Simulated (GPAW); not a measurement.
# PmHf (P1) in GPAW: single point with PBE

Aim: the single point of PmHf with PBE.

Everything below comes from runs of GPAW 26.7.0. Logs are shortened: lines on timing, memory, paths and dates and some standing lists are left out, and cuts for length are marked. The log counts tension as positive stress, the text compression.

**1. The cell of the first run**

The typed cell holds 2 atoms: a = 3.375 Å, b = 3.375 Å, c = 5.553 Å, α = 90.00°, β = 90.00°, γ = 120.00°.

The cell comes from a database or a generator and needn't be the stable form of this composition.

**2. Single point, PBE, collinear spin, ferromagnetic start (atoms moved at random, drawn with an rms of 0.05 Å)**

Input file run.py:

```python
from ase.dft.bandgap import bandgap
from ase.io import read, write
from ase.units import GPa
from gpaw import GPAW, PW

atoms = read('PmHf.xyz')
atoms.set_initial_magnetic_moments([0.0, 4.0])

calc = GPAW(mode=PW(800),
            xc='PBE',
            kpts={'size': (9, 9, 5), 'gamma': True},
            occupations={'name': 'fermi-dirac', 'width': 0.05},
            nbands=29,
            convergence={'density': 1e-05, 'energy': 1e-05},
            maxiter=150,
            txt='gpaw.txt')
atoms.calc = calc
energy = atoms.get_potential_energy()
forces = atoms.get_forces()
stress = atoms.get_stress()
calc.write('gs.gpw')
write('result.traj', atoms)
print(f'Energy: {energy:.6f} eV')
print('Forces (eV/A):')
print(forces.round(4))
print('Stress (GPa):', (stress / GPa).round(3))
print('Moments:', calc.get_magnetic_moments().round(3))
print('Fermi level:', round(calc.get_fermi_level(), 4), 'eV')
print(f'Gap: {bandgap(calc)[0]:.4f} eV, direct: {bandgap(calc, direct=True)[0]:.4f} eV')
```

Input file PmHf.xyz:

```xyz
2
Lattice="3.3746633477 0.0000000000 0.0000000000 -1.6873316738 2.9225441883 0.0000000000 0.0000000000 0.0000000000 5.5527590000" Properties=species:S:1:pos:R:3 pbc="T T T"
Hf     0.0069366205      1.8824253244      2.7708433993
Pm    -0.0765525507     -0.0494289899     -0.0104058704
```

Potentials or basis: GPAW PAW data sets (gpaw-data 1.2.1), pw.

Started as:

```sh
OMP_NUM_THREADS=1 python run.py
```

gpaw.txt:

```text
__  _  _
 | _ |_)|_||  |
 |__||  | ||/\| - 26.7.0

Input parameters:
  mode=PW(ecut=800.0),
  convergence={'density': 1e-05, 'energy': 1e-05},
  kpts=MonkhorstPack(size=(9, 9, 5), gamma=True),
  maxiter=150,
  nbands=29,
  occupations=Occupations(name='fermi-dirac', width=0.05),
  xc=XC(name='PBE')

Diagonalizing LCAO Hamiltonian
Converting LCAO to pw mode

         Hf

       Pm

Atoms  # Å, Bohr magnetons
|   | symbol |         x |         y |         z |    initial magnetic moments |
|---|--------|-----------|-----------|-----------|-----------------------------|
| 0 |     Hf |  0.006937 |  1.882425 |  2.770843 | ( 0.0000,  0.0000,  0.0000) |
| 1 |     Pm | -0.076553 | -0.049429 | -0.010406 | ( 0.0000,  0.0000,  4.0000) |

Unit cell  # Å
| periodic |         x |        y |        z |  lengths |     angles |
|----------|-----------|----------|----------|----------|------------|
|      yes |  3.374663 | 0.000000 | 0.000000 | 3.374663 |  90.000000 |
|      yes | -1.687332 | 2.922544 | 0.000000 | 3.374663 |  90.000000 |
|      yes |  0.000000 | 0.000000 | 5.552759 | 5.552759 | 120.000000 |

Number of symmetries: 1
Symmetry operations  # r_c * U_cc + t_c -> r_c
|   | kind |            matrix            |
|---|------|------------------------------|
| 0 |  E   |  1, 0, 0,  0, 1, 0,  0, 0, 1 |

BZ-sampling:
  Number of BZ points: 405
  Number of IBZ points: 203

  Monkhorst-Pack size: [9, 9, 5]
  Monkhorst-Pack shift: [0, 0, 0]

K-points  # in reciprocal-cell coordinates
|     |                                coordinates |     weight |
|-----|--------------------------------------------|------------|
|   0 | (  0.00000000,   0.00000000,   0.00000000) | 0.00246914 |
|   1 | (  0.00000000,   0.00000000,   0.20000000) | 0.00493827 |
|   2 | (  0.00000000,   0.00000000,   0.40000000) | 0.00493827 |
|   3 | (  0.00000000,   0.11111111,  -0.40000000) | 0.00493827 |
|   4 | (  0.00000000,   0.11111111,  -0.20000000) | 0.00493827 |
|   5 | (  0.00000000,   0.11111111,   0.00000000) | 0.00493827 |
|   6 | (  0.00000000,   0.11111111,   0.20000000) | 0.00493827 |
|   7 | (  0.00000000,   0.11111111,   0.40000000) | 0.00493827 |
|   8 | (  0.00000000,   0.22222222,  -0.40000000) | 0.00493827 |
|   9 | (  0.00000000,   0.22222222,  -0.20000000) | 0.00493827 |
| ... |                                            |            |
| 202 | (  0.44444444,   0.44444444,   0.40000000) | 0.00493827 |

Plane wave coefficients: 2835
Cutoff: 800.0 eV

Spin-components: 2 (collinear spins)
Bands:           29
Projectors:      14
Spin-degeneracy: 1
Datatype:        complex128

Parallelization:
  kpt:    1
  domain: 1
  band:   1
[... 81 lines left out ...]

occupation numbers:
  Fermi-Dirac:
    width: 0.0500  # eV

poisson solver:
  ecut: 6400.0  # eV

xc functional:
  name: PBE with 2 nearest neighbor stencil

convergence criteria:
- Maximum integral of absolute [dens]ity change: 1e-05 electrons / valence electron
- Maximum [total energy] change in last 3 cyles: 1e-05 eV / valence electron
- Maximum integral of absolute [eigenst]ate change: 4e-08 eV^2 / valence electron
maximum number of iterations: 150

SCF iterations
|iter     | |      energy | eigst |  dens |  magmom |
|---------|-|-------------|-------|-------|---------|
|iter:   1| |  -25.826491 | -0.12 |       |  +4.0084|
|iter:   2| |  -14.551388 | -0.60 | -0.36 |  +3.8348|
|iter:   3| |  -14.177374 | -2.35 | -0.85 |  +3.8893|
|iter:   4| |  -19.385266 | -0.46 | -0.95 |  +3.9122|
|iter:   5| |  -14.403512 | -1.26 | -0.50 |  +3.9972|
|iter:   6| |  -15.661864 | -1.11 | -0.64 |  +4.2325|
|iter:   7| |  -15.308426 | -0.83 | -0.54 |  +4.2979|
|iter:   8| |  -16.668095 | -0.93 | -0.58 |  +4.5955|
|iter:   9| |  -13.945558 | -1.07 | -0.45 |  +4.5658|
|iter:  10| |  -14.156125 | -1.63 | -0.79 |  +4.8750|
|iter:  11| |  -13.505442 | -2.01 | -0.76 |  +4.8179|
|iter:  12| |  -13.465372 | -3.26 | -1.33 |  +4.8636|
|iter:  13| |  -13.465799 | -4.61 | -1.90 |  +4.8575|
|iter:  14| |  -13.466799 | -4.27 | -1.98 |  +4.8764|
|iter:  15| |  -13.469340 | -3.99 | -2.17 |  +4.9091|
|iter:  16| |  -13.469503 | -5.78 | -2.55 |  +4.9101|
|iter:  17| |  -13.470042 | -4.88 | -2.71 |  +4.9180|
|iter:  18| |  -13.470390 | -4.77 | -2.88 |  +4.9271|
|iter:  19| |  -13.470483 | -5.57 | -3.17 |  +4.9306|
|iter:  20| |  -13.470486c| -6.36 | -3.12 |  +4.9320|
|iter:  21| |  -13.470521c| -6.32 | -3.51 |  +4.9337|
|iter:  22| |  -13.470528c| -7.16 | -3.89 |  +4.9344|
|iter:  23| |  -13.470527c| -7.17 | -4.01 |  +4.9354|
|iter:  24| |  -13.470530c| -7.39 | -4.25 |  +4.9360|
|iter:  25| |  -13.470531c| -8.04c| -4.32 |  +4.9367|
|iter:  26| |  -13.470530c| -8.10c| -4.58 |  +4.9368|
|iter:  27| |  -13.470531c| -8.13c| -4.76 |  +4.9369|
|iter:  28| |  -13.470531c| -8.12c| -4.86 |  +4.9371|
|iter:  29| |  -13.470532c| -8.63c| -5.02c|  +4.9373|

Converged in 29 steps
Energy contributions relative to reference atoms: (reference = -682558.504136)

Energy contributions:
  Kinetic:         -35.149231
  Coulomb:          31.393818
  Zero:              0.785926
  External:          0.000000
  Xc:              -10.439746
  Entropy:          -0.122597
  Spinorbit:         0.000000
  ----------------------------
  Free energy:     -13.531830
  Extrapolated:    -13.470532

dipole moment: (5.070085, 17.882233, 32.628626)  # |e|*Ang

Total magnetic moment: (0.000000, 0.000000, 4.937307)

Local magnetic moments
|        x |        y |         z |
|----------|----------|-----------|
| 0.000000 | 0.000000 | -0.049383 |  # Hf   0
| 0.000000 | 0.000000 |  4.391548 |  # Pm   1

Fermi level: 9.599
Eigenvalues  # (at kpt = [0.000, 0.000, 0.000])
| band index |      eig [eV] | occ [0-1] |      eig [eV] | occ [0-1] |
|------------|---------------|-----------|---------------|-----------|
|          0 |       -52.528 |     1.000 |       -52.549 |     1.000 |
|        ... |               |           |               |           |
|          5 |        -9.258 |     1.000 |        -7.686 |     1.000 |
|          6 |        -8.515 |     1.000 |        -6.779 |     1.000 |
|          7 |        -8.513 |     1.000 |        -6.773 |     1.000 |
|          8 |         3.932 |     1.000 |         4.102 |     1.000 |
|          9 |         7.140 |     1.000 |         7.848 |     1.000 |
|         10 |         9.098 |     1.000 |        10.961 |     0.000 |
|         11 |         9.302 |     0.997 |        10.969 |     0.000 |
|         12 |         9.440 |     0.960 |        11.360 |     0.000 |
|         13 |         9.444 |     0.957 |        11.421 |     0.000 |
|         14 |         9.597 |     0.509 |        12.056 |     0.000 |
|         15 |         9.607 |     0.458 |        12.081 |     0.000 |
|         16 |         9.823 |     0.011 |        12.164 |     0.000 |
|         17 |        11.033 |     0.000 |        12.503 |     0.000 |
|         18 |        11.089 |     0.000 |        12.789 |     0.000 |
|         19 |        11.157 |     0.000 |        12.813 |     0.000 |
|        ... |               |           |               |           |
|         28 |        20.052 |     0.000 |        20.618 |     0.000 |

No gap
No difference between direct/indirect transitions

Forces  # eV/Ang
|        x |        y |        z |
|----------|----------|----------|
| -0.07804 |  0.01273 | -0.01732 |  # Hf   0
|  0.07804 | -0.01273 |  0.01734 |  # Pm   1

Stress tensor  # eV/Ang^3
|         x |         y |         z |
|-----------|-----------|-----------|
|  0.020653 | -0.001897 | -0.000042 |
| -0.001897 |  0.019902 |  0.000007 |
| -0.000042 |  0.000007 |  0.005075 |

# Writing to gs.gpw (mode='')
```

stdout:

```text
Energy: -13.470532 eV
Forces (eV/A):
[[-0.078   0.0127 -0.0173]
 [ 0.078  -0.0127  0.0173]]
Stress (GPa): [ 3.309e+00  3.189e+00  8.130e-01  1.000e-03 -7.000e-03 -3.040e-01]
Moments: [-0.049  4.392]
Fermi level: 9.5989 eV
Gap: 0.0000 eV, direct: 0.0000 eV
```

Run time: 30 min. Hardware: 1 thread of Arm Neoverse V1, shared host; peak memory 0.92 GiB.

Results:

```
Free energy            : -13.5318 eV
Pressure               : -2.4 GPa
Largest force          : 0.081 eV/Å
Band gap on the k mesh : none (metal or under the smearing width)
Net moment             : 4.94 μB per cell
Site moments           : Hf -0.05; Pm +4.39 μB
```

Forces in eV/Å, atoms in the order of the input:
```
Hf  -0.078  0.013 -0.017
Pm   0.078 -0.013  0.017
```

Stress tensor (GPa, compression positive):
```
-3.31  0.30  0.01
 0.30 -3.19  0.00
 0.01  0.00 -0.81
```

Caveat: one-centre terms of the f shell are cut off; the magnetic or orbital state may not be the lowest; without U or exact exchange the f levels are misplaced, which can close gaps and shift moments and volumes. The state reached can hang on the start; a lower one may exist.
